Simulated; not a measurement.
# MoSiH₂+ (doublet): PBE, r2SCAN, PBE0, B3LYP, r2SCAN0, wB97M-V, B2PLYP over vertical gaps between states and displaced geometries, def2-SVP, part 2 of 3

The steps go on from the part before.

## (14) B3LYP, charge 1, doublet

File in.yaml:

```yaml
crystal:
  periodic: [false, false, false]
  atoms:
    - {symbol: Mo, position_ang: [0.000591, 0.003722, 0.521910]}
    - {symbol: Si, position_ang: [-0.002681, -0.069719, -1.647598]}
    - {symbol: H, position_ang: [-0.007615, 1.307142, -0.677483]}
    - {symbol: H, position_ang: [0.026028, 0.281238, -3.091002]}
basis:
  gaussian: {orbitals: def2-SVP}
total_charge: 1
magnetization: {spin_polarized: true, initial_magnetization: 1}
hamiltonian: {xc: {name: B3LYP}}
```

Command:

```console
$ dft run in.yaml --threads 1 --pin off --events-out ev --progress --plain --max-ram 2393MiB
```

The log of the run, shortened:

```text
Functional definition: B3LYP
  name "B3LYP"
  cite "Stephens, Devlin, Chabalowski & Frisch, J. Phys. Chem. 98, 11623 (1994) doi:10.1021/j100096a001"
  cite "Becke, Phys. Rev. A 38, 3098 (1988) doi:10.1103/PhysRevA.38.3098"
  cite "Lee, Yang & Parr, Phys. Rev. B 37, 785 (1988) doi:10.1103/PhysRevB.37.785"
  cite "Vosko, Wilk & Nusair, Can. J. Phys. 58, 1200 (1980) doi:10.1139/p80-159"
[...]
598 factors; integrals over basis functions are off by at most 1.2e-3 eV
[...]
mean field -9753.26357828 eV, -358.4258255022 hartree, gradient 3.0e-6 eV, S^2 1.639790; 16 other end points of the search recorded, 0 dependent functions left out
reference -9753.26379407 eV, -358.4258334325 hartree; 15, 14 occupied and 44, 45 virtual orbitals, 598 factors
Total energy: -9753.26379407 eV, -358.4258334325 hartree
```

Wall time 14 s (1 thread of Intel Xeon 6975P-C, shared host).

From the report: ⟨S²⟩ of the determinant 1.640 (pure doublet: 0.75). The determinant of B3LYP (⟨S²⟩ 1.64) is far from a pure spin state, so its energy mixes those of several spin states; that is harmless only where they are near-degenerate.

## (15) B3LYP, charge 1, quartet

in.yaml, as its differences from that of step 14:

```diff
@@ -10,3 +10,3 @@
 total_charge: 1
-magnetization: {spin_polarized: true, initial_magnetization: 1}
+magnetization: {spin_polarized: true, initial_magnetization: 3}
 hamiltonian: {xc: {name: B3LYP}}
```

Launched as before.

The log of the run, shortened:

```text
Functional definition: B3LYP
  name "B3LYP"
  cite "Stephens, Devlin, Chabalowski & Frisch, J. Phys. Chem. 98, 11623 (1994) doi:10.1021/j100096a001"
  cite "Becke, Phys. Rev. A 38, 3098 (1988) doi:10.1103/PhysRevA.38.3098"
  cite "Lee, Yang & Parr, Phys. Rev. B 37, 785 (1988) doi:10.1103/PhysRevB.37.785"
  cite "Vosko, Wilk & Nusair, Can. J. Phys. 58, 1200 (1980) doi:10.1139/p80-159"
[...]
598 factors; integrals over basis functions are off by at most 1.2e-3 eV
[...]
mean field -9753.80817179 eV, -358.4458389446 hartree, gradient 6.9e-5 eV, S^2 3.890855; 4 other end points of the search recorded, 0 dependent functions left out
reference -9753.80838741 eV, -358.4458468687 hartree; 16, 13 occupied and 43, 46 virtual orbitals, 598 factors
Total energy: -9753.80838741 eV, -358.4458468687 hartree
```

Wall time 2.3 s (1 thread of Intel Xeon 6975P-C, shared host).

From the report: ⟨S²⟩ of the determinant 3.891 (pure quartet: 3.75).

From charge 1, doublet: -52.5 kJ/mol.

## (16) B3LYP, displaced geometry v1

File in.yaml:

```yaml
crystal:
  periodic: [false, false, false]
  atoms:
    - {symbol: Mo, position_ang: [0.000845, 0.007131, 0.525017]}
    - {symbol: Si, position_ang: [-0.003260, -0.082453, -1.655644]}
    - {symbol: H, position_ang: [0.039770, 1.353718, -0.728143]}
    - {symbol: H, position_ang: [-0.029364, 0.265000, -3.111859]}
basis:
  gaussian: {orbitals: def2-SVP}
total_charge: 1
magnetization: {spin_polarized: true, initial_magnetization: 1}
hamiltonian: {xc: {name: B3LYP}}
```

Same command.

The log of the run, shortened:

```text
Functional definition: B3LYP
  name "B3LYP"
  cite "Stephens, Devlin, Chabalowski & Frisch, J. Phys. Chem. 98, 11623 (1994) doi:10.1021/j100096a001"
  cite "Becke, Phys. Rev. A 38, 3098 (1988) doi:10.1103/PhysRevA.38.3098"
  cite "Lee, Yang & Parr, Phys. Rev. B 37, 785 (1988) doi:10.1103/PhysRevB.37.785"
  cite "Vosko, Wilk & Nusair, Can. J. Phys. 58, 1200 (1980) doi:10.1139/p80-159"
[...]
599 factors; integrals over basis functions are off by at most 1.2e-3 eV
[...]
mean field -9753.25360210 eV, -358.4254588843 hartree, gradient 3.4e-6 eV, S^2 1.645180; 16 other end points of the search recorded, 0 dependent functions left out
reference -9753.25381855 eV, -358.4254668388 hartree; 15, 14 occupied and 44, 45 virtual orbitals, 599 factors
Total energy: -9753.25381855 eV, -358.4254668388 hartree
```

Run time: 14 s. Hardware: 1 thread of Intel Xeon 6975P-C, shared host.

From the report: ⟨S²⟩ of the determinant 1.645 (pure doublet: 0.75). The determinant of B3LYP (⟨S²⟩ 1.65) is far from a pure spin state, so its energy mixes those of several spin states; that is harmless only where they are near-degenerate.

From charge 1, doublet: +1.0 kJ/mol.

## (17) B3LYP, displaced geometry v2

File in.yaml:

```yaml
crystal:
  periodic: [false, false, false]
  atoms:
    - {symbol: Mo, position_ang: [0.038077, 0.002683, 0.519126]}
    - {symbol: Si, position_ang: [-0.130069, -0.062384, -1.638788]}
    - {symbol: H, position_ang: [-0.058383, 1.282053, -0.676853]}
    - {symbol: H, position_ang: [0.058369, 0.200879, -3.072158]}
basis:
  gaussian: {orbitals: def2-SVP}
total_charge: 1
magnetization: {spin_polarized: true, initial_magnetization: 1}
hamiltonian: {xc: {name: B3LYP}}
```

The command is unchanged.

The log of the run, shortened:

```text
Functional definition: B3LYP
  name "B3LYP"
  cite "Stephens, Devlin, Chabalowski & Frisch, J. Phys. Chem. 98, 11623 (1994) doi:10.1021/j100096a001"
  cite "Becke, Phys. Rev. A 38, 3098 (1988) doi:10.1103/PhysRevA.38.3098"
  cite "Lee, Yang & Parr, Phys. Rev. B 37, 785 (1988) doi:10.1103/PhysRevB.37.785"
  cite "Vosko, Wilk & Nusair, Can. J. Phys. 58, 1200 (1980) doi:10.1139/p80-159"
[...]
597 factors; integrals over basis functions are off by at most 1.2e-3 eV
[...]
mean field -9753.22219532 eV, -358.4243047067 hartree, gradient 2.1e-6 eV, S^2 1.653730; 16 other end points of the search recorded, 0 dependent functions left out
reference -9753.22241103 eV, -358.4243126337 hartree; 15, 14 occupied and 44, 45 virtual orbitals, 597 factors
Total energy: -9753.22241103 eV, -358.4243126337 hartree
```

It took 14 s on 1 thread of Intel Xeon 6975P-C, shared host.

From the report: ⟨S²⟩ of the determinant 1.654 (pure doublet: 0.75). The determinant of B3LYP (⟨S²⟩ 1.65) is far from a pure spin state, so its energy mixes those of several spin states; that is harmless only where they are near-degenerate.

From charge 1, doublet: +4.0 kJ/mol.

## (18) r2SCAN0, charge 1, doublet

File in.yaml:

```yaml
crystal:
  periodic: [false, false, false]
  atoms:
    - {symbol: Mo, position_ang: [0.000591, 0.003722, 0.521910]}
    - {symbol: Si, position_ang: [-0.002681, -0.069719, -1.647598]}
    - {symbol: H, position_ang: [-0.007615, 1.307142, -0.677483]}
    - {symbol: H, position_ang: [0.026028, 0.281238, -3.091002]}
basis:
  gaussian: {orbitals: def2-SVP}
total_charge: 1
magnetization: {spin_polarized: true, initial_magnetization: 1}
hamiltonian: {xc: {name: r2SCAN0}}
```

Same command.

The log of the run, shortened:

```text
Functional definition: r2SCAN0
  name "r2SCAN0"
  cite "Bursch, Neugebauer, Ehlert & Grimme, J. Chem. Phys. 156, 134105 (2022) doi:10.1063/5.0086040"
  cite "Furness, Kaplan, Ning, Perdew & Sun, J. Phys. Chem. Lett. 11, 8208 (2020) doi:10.1021/acs.jpclett.0c02405"
  cite "Furness, Kaplan, Ning, Perdew & Sun, J. Phys. Chem. Lett. 11, 9248 (2020) doi:10.1021/acs.jpclett.0c03077"
  parent r2scan
[...]
598 factors; integrals over basis functions are off by at most 1.2e-3 eV
[...]
mean field -9750.87440774 eV, -358.3380251043 hartree, gradient 7.7e-6 eV, S^2 1.828124; 8 other end points of the search recorded, 0 dependent functions left out
reference -9750.87441830 eV, -358.3380254926 hartree; 15, 14 occupied and 44, 45 virtual orbitals, 598 factors
Total energy: -9750.87441830 eV, -358.3380254926 hartree
```

It took 20 s on 1 thread of Intel Xeon 6975P-C, shared host.

From the report: ⟨S²⟩ of the determinant 1.828 (pure doublet: 0.75). The determinant of r2SCAN0 (⟨S²⟩ 1.83) is far from a pure spin state, so its energy mixes those of several spin states; that is harmless only where they are near-degenerate.

## (19) r2SCAN0, displaced geometry v2

File in.yaml:

```yaml
crystal:
  periodic: [false, false, false]
  atoms:
    - {symbol: Mo, position_ang: [0.038077, 0.002683, 0.519126]}
    - {symbol: Si, position_ang: [-0.130069, -0.062384, -1.638788]}
    - {symbol: H, position_ang: [-0.058383, 1.282053, -0.676853]}
    - {symbol: H, position_ang: [0.058369, 0.200879, -3.072158]}
basis:
  gaussian: {orbitals: def2-SVP}
total_charge: 1
magnetization: {spin_polarized: true, initial_magnetization: 1}
hamiltonian: {xc: {name: r2SCAN0}}
```

Same command.

The log of the run, shortened:

```text
Functional definition: r2SCAN0
  name "r2SCAN0"
  cite "Bursch, Neugebauer, Ehlert & Grimme, J. Chem. Phys. 156, 134105 (2022) doi:10.1063/5.0086040"
  cite "Furness, Kaplan, Ning, Perdew & Sun, J. Phys. Chem. Lett. 11, 8208 (2020) doi:10.1021/acs.jpclett.0c02405"
  cite "Furness, Kaplan, Ning, Perdew & Sun, J. Phys. Chem. Lett. 11, 9248 (2020) doi:10.1021/acs.jpclett.0c03077"
  parent r2scan
[...]
597 factors; integrals over basis functions are off by at most 1.2e-3 eV
[...]
mean field -9750.84553068 eV, -358.3369638921 hartree, gradient 8.2e-6 eV, S^2 1.845411; 8 other end points of the search recorded, 0 dependent functions left out
reference -9750.84554119 eV, -358.3369642782 hartree; 15, 14 occupied and 44, 45 virtual orbitals, 597 factors
Total energy: -9750.84554119 eV, -358.3369642782 hartree
```

Run time: 22 s. Hardware: 1 thread of Intel Xeon 6975P-C, shared host.

From the report: ⟨S²⟩ of the determinant 1.845 (pure doublet: 0.75). The determinant of r2SCAN0 (⟨S²⟩ 1.85) is far from a pure spin state, so its energy mixes those of several spin states; that is harmless only where they are near-degenerate.

From charge 1, doublet: +2.8 kJ/mol.

## (20) wB97M-V, charge 1, doublet

File in.yaml:

```yaml
crystal:
  periodic: [false, false, false]
  atoms:
    - {symbol: Mo, position_ang: [0.000591, 0.003722, 0.521910]}
    - {symbol: Si, position_ang: [-0.002681, -0.069719, -1.647598]}
    - {symbol: H, position_ang: [-0.007615, 1.307142, -0.677483]}
    - {symbol: H, position_ang: [0.026028, 0.281238, -3.091002]}
basis:
  gaussian: {orbitals: def2-SVP}
total_charge: 1
magnetization: {spin_polarized: true, initial_magnetization: 1}
hamiltonian: {xc: {name: wB97M-V}}
output: {orbitals: {seedname: orbitals}}
```

Same command.

The log of the run, shortened:

```text
Functional definition: wB97M-V
  name "wB97M-V"
  cite "Mardirossian & Head-Gordon, J. Chem. Phys. 144, 214110 (2016) doi:10.1063/1.4952647"
  cite "Becke, J. Chem. Phys. 107, 8554 (1997) doi:10.1063/1.475007"
  cite "Vydrov & Van Voorhis, J. Chem. Phys. 133, 244103 (2010) doi:10.1063/1.3521275"
  # Of w^i u^j: cxij and so on, Table III.
[...]
  gx(w, u) = 1 - cx + cx01*u + cx10*w
[...]
598 factors; integrals over basis functions are off by at most 1.2e-3 eV
190 factors; integrals over basis functions are off by at most 6.1e-5 eV
[...]
mean field -9748.71038486 eV, -358.2584987304 hartree, gradient 3.2e-6 eV, S^2 1.584342; 8 other end points of the search recorded, 0 dependent functions left out
reference -9748.71043422 eV, -358.2585005443 hartree; 15, 14 occupied and 44, 45 virtual orbitals, 598 factors
Total energy: -9748.71043422 eV, -358.2585005443 hartree
```

Run time: 30 s. Hardware: 1 thread of Intel Xeon 6975P-C, shared host; peak memory 0.32 GiB.

From the report: ⟨S²⟩ of the determinant 1.584 (pure doublet: 0.75). The determinant of wB97M-V (⟨S²⟩ 1.58) is far from a pure spin state, so its energy mixes those of several spin states; that is harmless only where they are near-degenerate.

## (21) wB97M-V, charge 1, quartet

in.yaml, as its differences from that of step 20:

```diff
@@ -10,3 +10,3 @@
 total_charge: 1
-magnetization: {spin_polarized: true, initial_magnetization: 1}
+magnetization: {spin_polarized: true, initial_magnetization: 3}
 hamiltonian: {xc: {name: wB97M-V}}
```

Same command.

The log of the run, shortened:

```text
Functional definition: wB97M-V
  name "wB97M-V"
  cite "Mardirossian & Head-Gordon, J. Chem. Phys. 144, 214110 (2016) doi:10.1063/1.4952647"
  cite "Becke, J. Chem. Phys. 107, 8554 (1997) doi:10.1063/1.475007"
  cite "Vydrov & Van Voorhis, J. Chem. Phys. 133, 244103 (2010) doi:10.1063/1.3521275"
  # Of w^i u^j: cxij and so on, Table III.
[...]
  gx(w, u) = 1 - cx + cx01*u + cx10*w
[...]
598 factors; integrals over basis functions are off by at most 1.2e-3 eV
190 factors; integrals over basis functions are off by at most 6.1e-5 eV
[...]
mean field -9749.32189923 eV, -358.2809714689 hartree, gradient 4.9e-5 eV, S^2 3.955201; 4 other end points of the search recorded, 0 dependent functions left out
reference -9749.32194726 eV, -358.2809732339 hartree; 16, 13 occupied and 43, 46 virtual orbitals, 598 factors
Total energy: -9749.32194726 eV, -358.2809732339 hartree
```

It took 11 s on 1 thread of Intel Xeon 6975P-C, shared host; peak memory 0.31 GiB.

From the report: ⟨S²⟩ of the determinant 3.955 (pure quartet: 3.75).

From charge 1, doublet: -59.0 kJ/mol.

## (22) wB97M-V, displaced geometry v1

File in.yaml:

```yaml
crystal:
  periodic: [false, false, false]
  atoms:
    - {symbol: Mo, position_ang: [0.000845, 0.007131, 0.525017]}
    - {symbol: Si, position_ang: [-0.003260, -0.082453, -1.655644]}
    - {symbol: H, position_ang: [0.039770, 1.353718, -0.728143]}
    - {symbol: H, position_ang: [-0.029364, 0.265000, -3.111859]}
basis:
  gaussian: {orbitals: def2-SVP}
total_charge: 1
magnetization: {spin_polarized: true, initial_magnetization: 1}
hamiltonian: {xc: {name: wB97M-V}}
output: {orbitals: {seedname: orbitals}}
```

Same command.

The log of the run, shortened:

```text
Functional definition: wB97M-V
  name "wB97M-V"
  cite "Mardirossian & Head-Gordon, J. Chem. Phys. 144, 214110 (2016) doi:10.1063/1.4952647"
  cite "Becke, J. Chem. Phys. 107, 8554 (1997) doi:10.1063/1.475007"
  cite "Vydrov & Van Voorhis, J. Chem. Phys. 133, 244103 (2010) doi:10.1063/1.3521275"
  # Of w^i u^j: cxij and so on, Table III.
[...]
  gx(w, u) = 1 - cx + cx01*u + cx10*w
[...]
599 factors; integrals over basis functions are off by at most 1.2e-3 eV
190 factors; integrals over basis functions are off by at most 6.2e-5 eV
[...]
mean field -9748.69371275 eV, -358.2578860418 hartree, gradient 2.9e-6 eV, S^2 1.589464; 16 other end points of the search recorded, 0 dependent functions left out
reference -9748.69376231 eV, -358.2578878631 hartree; 15, 14 occupied and 44, 45 virtual orbitals, 599 factors
Total energy: -9748.69376231 eV, -358.2578878631 hartree
```

Run time: 40 s. Hardware: 1 thread of Intel Xeon 6975P-C, shared host; peak memory 0.32 GiB.

From the report: ⟨S²⟩ of the determinant 1.589 (pure doublet: 0.75). The determinant of wB97M-V (⟨S²⟩ 1.59) is far from a pure spin state, so its energy mixes those of several spin states; that is harmless only where they are near-degenerate.

From charge 1, doublet: +1.6 kJ/mol.

## (23) wB97M-V, displaced geometry v2

File in.yaml:

```yaml
crystal:
  periodic: [false, false, false]
  atoms:
    - {symbol: Mo, position_ang: [0.038077, 0.002683, 0.519126]}
    - {symbol: Si, position_ang: [-0.130069, -0.062384, -1.638788]}
    - {symbol: H, position_ang: [-0.058383, 1.282053, -0.676853]}
    - {symbol: H, position_ang: [0.058369, 0.200879, -3.072158]}
basis:
  gaussian: {orbitals: def2-SVP}
total_charge: 1
magnetization: {spin_polarized: true, initial_magnetization: 1}
hamiltonian: {xc: {name: wB97M-V}}
output: {forces: true, orbitals: {seedname: orbitals}}
```

Same command.

The log of the run:

```text
Functional definition: wB97M-V
  name "wB97M-V"
  cite "Mardirossian & Head-Gordon, J. Chem. Phys. 144, 214110 (2016) doi:10.1063/1.4952647"
  cite "Becke, J. Chem. Phys. 107, 8554 (1997) doi:10.1063/1.475007"
  cite "Vydrov & Van Voorhis, J. Chem. Phys. 133, 244103 (2010) doi:10.1063/1.3521275"
  # Of w^i u^j: cxij and so on, Table III.
  parameter omega = 0.3/bohr
  parameter cx = 0.15
  parameter cx01 = 1.007
  parameter cx10 = 0.259
  parameter css00 = 0.443
  parameter css04 = -1.437
  parameter css10 = -4.535
  parameter css20 = -3.390
  parameter css43 = 4.278
  parameter cos00 = 1.000
  parameter cos10 = 1.358
  parameter cos20 = 2.924
  parameter cos21 = -8.812
  parameter cos60 = -1.390
  parameter cos61 = 9.142
  parameter b = 6.0
  parameter c = 0.01
  gx(w, u) = 1 - cx + cx01*u + cx10*w
  gss(w, u) = css00 + css04*u^4 + css10*w + css20*w^2 + css43*w^4*u^3
  gos(w, u) = cos00 + cos10*w + (cos20 + cos21*u)*w^2 + (cos60 + cos61*u)*w^6
  exchange = spin_sum(e_x_unif_sr(omega)*gx(b97_w, b97_u_x)) + cx*exact_x_sr(omega) + exact_x_lr(omega)
  correlation = spin_sum(e_c_pw_mod_same_spin*gss(b97_w, b97_u_same))
      + integral(e_c_pw_mod_opposite_spin*gos(b97_w_opposite, b97_u_opposite)) + vv10(b, c)
597 factors; integrals over basis functions are off by at most 1.2e-3 eV
190 factors; integrals over basis functions are off by at most 6.0e-5 eV
mean field evaluation 1: about -9742.8857 eV, gradient 3.1e1 eV
mean field evaluation 2: about -9734.5916 eV, gradient 4.8e1 eV
mean field evaluation 4: about -9748.3148 eV, gradient 1.8e0 eV
mean field evaluation 8: about -9748.3905 eV, gradient 4.1e-1 eV
mean field evaluation 16: about -9748.4295 eV, gradient 1.0e-1 eV
mean field evaluation 32: about -9748.6709 eV, gradient 2.2e-3 eV
mean field evaluation 64: about -9747.9366 eV, gradient 3.5e0 eV
mean field -9748.67086499 eV, -358.2570464021 hartree, gradient 1.1e-7 eV, S^2 1.606907; 8 other end points of the search recorded, 0 dependent functions left out
the calculation of the forces begins
reference -9748.67091420 eV, -358.2570482105 hartree; 15, 14 occupied and 44, 45 virtual orbitals, 597 factors
Total energy: -9748.67091420 eV, -358.2570482105 hartree
Atom 0 at     0.038077     0.002683     0.519126 Å, force    -0.105966    -0.140872     0.254242 eV/Å
Atom 1 at    -0.130069    -0.062384    -1.638788 Å, force     0.157262    -0.524779     0.045133 eV/Å
Atom 2 at    -0.058383     1.282053    -0.676853 Å, force     0.061345     0.478122    -0.046794 eV/Å
Atom 3 at     0.058369     0.200879    -3.072158 Å, force    -0.112641     0.187528    -0.252581 eV/Å
Dipole moment:     0.030883    -0.043198     0.092266 e Å
```

Wall time 48 s (1 thread of Intel Xeon 6975P-C, shared host); peak memory 0.33 GiB.

From the report: ⟨S²⟩ of the determinant 1.607 (pure doublet: 0.75). The determinant of wB97M-V (⟨S²⟩ 1.61) is far from a pure spin state, so its energy mixes those of several spin states; that is harmless only where they are near-degenerate.

From charge 1, doublet: +3.8 kJ/mol.

## (24) B2PLYP, charge 1, doublet

File in.yaml:

```yaml
crystal:
  periodic: [false, false, false]
  atoms:
    - {symbol: Mo, position_ang: [0.000591, 0.003722, 0.521910]}
    - {symbol: Si, position_ang: [-0.002681, -0.069719, -1.647598]}
    - {symbol: H, position_ang: [-0.007615, 1.307142, -0.677483]}
    - {symbol: H, position_ang: [0.026028, 0.281238, -3.091002]}
basis:
  gaussian: {orbitals: def2-SVP}
total_charge: 1
magnetization: {spin_polarized: true, initial_magnetization: 1}
hamiltonian: {xc: {name: B2PLYP}}
correlation: {electrons: outside_noble_gas}
```

Launched as before.

The log of the run, shortened:

```text
Functional definition: B2PLYP
  name "B2PLYP"
  cite "Grimme, J. Chem. Phys. 124, 034108 (2006) doi:10.1063/1.2148954"
  cite "Becke, Phys. Rev. A 38, 3098 (1988) doi:10.1103/PhysRevA.38.3098"
  cite "Lee, Yang & Parr, Phys. Rev. B 37, 785 (1988) doi:10.1103/PhysRevB.37.785"
[...]
598 factors; integrals over basis functions are off by at most 1.2e-3 eV
[...]
mean field -9741.28853486 eV, -357.9857507736 hartree, gradient 2.2e-6 eV, S^2 1.877758; 19 other end points of the search recorded, 0 dependent functions left out
9 core orbitals not correlated: weight in the atoms' cores, before any rotation towards them, 0.999 or more for the frozen orbitals, at most 0.001 for the correlated occupied ones
reference -9741.28867120 eV, -357.9857557838 hartree; 6, 5 occupied and 44, 45 virtual orbitals, 598 factors
second order -7.71296439 eV of doubles, -0.00000000 eV of singles
Total energy: -9743.37117158 eV, -358.0622862615 hartree
```

Wall time 30 s (1 thread of Intel Xeon 6975P-C, shared host).

From the report: ⟨S²⟩ of the determinant 1.878 (pure doublet: 0.75). The determinant of B2PLYP (⟨S²⟩ 1.88) is far from a pure spin state, so its energy mixes those of several spin states; that is harmless only where they are near-degenerate.

## (25) B2PLYP, charge 1, quartet

in.yaml, as its differences from that of step 24:

```diff
@@ -10,3 +10,3 @@
 total_charge: 1
-magnetization: {spin_polarized: true, initial_magnetization: 1}
+magnetization: {spin_polarized: true, initial_magnetization: 3}
 hamiltonian: {xc: {name: B2PLYP}}
```

The command is unchanged.

The log of the run, shortened:

```text
Functional definition: B2PLYP
  name "B2PLYP"
  cite "Grimme, J. Chem. Phys. 124, 034108 (2006) doi:10.1063/1.2148954"
  cite "Becke, Phys. Rev. A 38, 3098 (1988) doi:10.1103/PhysRevA.38.3098"
  cite "Lee, Yang & Parr, Phys. Rev. B 37, 785 (1988) doi:10.1103/PhysRevB.37.785"
[...]
598 factors; integrals over basis functions are off by at most 1.2e-3 eV
[...]
mean field -9742.08648888 eV, -358.0150750429 hartree, gradient 5.4e-6 eV, S^2 4.193286; 7 other end points of the search recorded, 0 dependent functions left out
9 core orbitals not correlated: weight in the atoms' cores, before any rotation towards them, 0.999 or more for the frozen orbitals, at most 0.001 for the correlated occupied ones
reference -9742.08662479 eV, -358.0150800376 hartree; 7, 4 occupied and 43, 46 virtual orbitals, 598 factors
second order -6.93193951 eV of doubles, -0.00000000 eV of singles
Total energy: -9743.95824846 eV, -358.0838609388 hartree
```

Wall time 4.6 s (1 thread of Intel Xeon 6975P-C, shared host).

From the report: ⟨S²⟩ of the determinant 4.193 (pure quartet: 3.75).

From charge 1, doublet: -56.6 kJ/mol.

(Continued in part 3 of 3.)
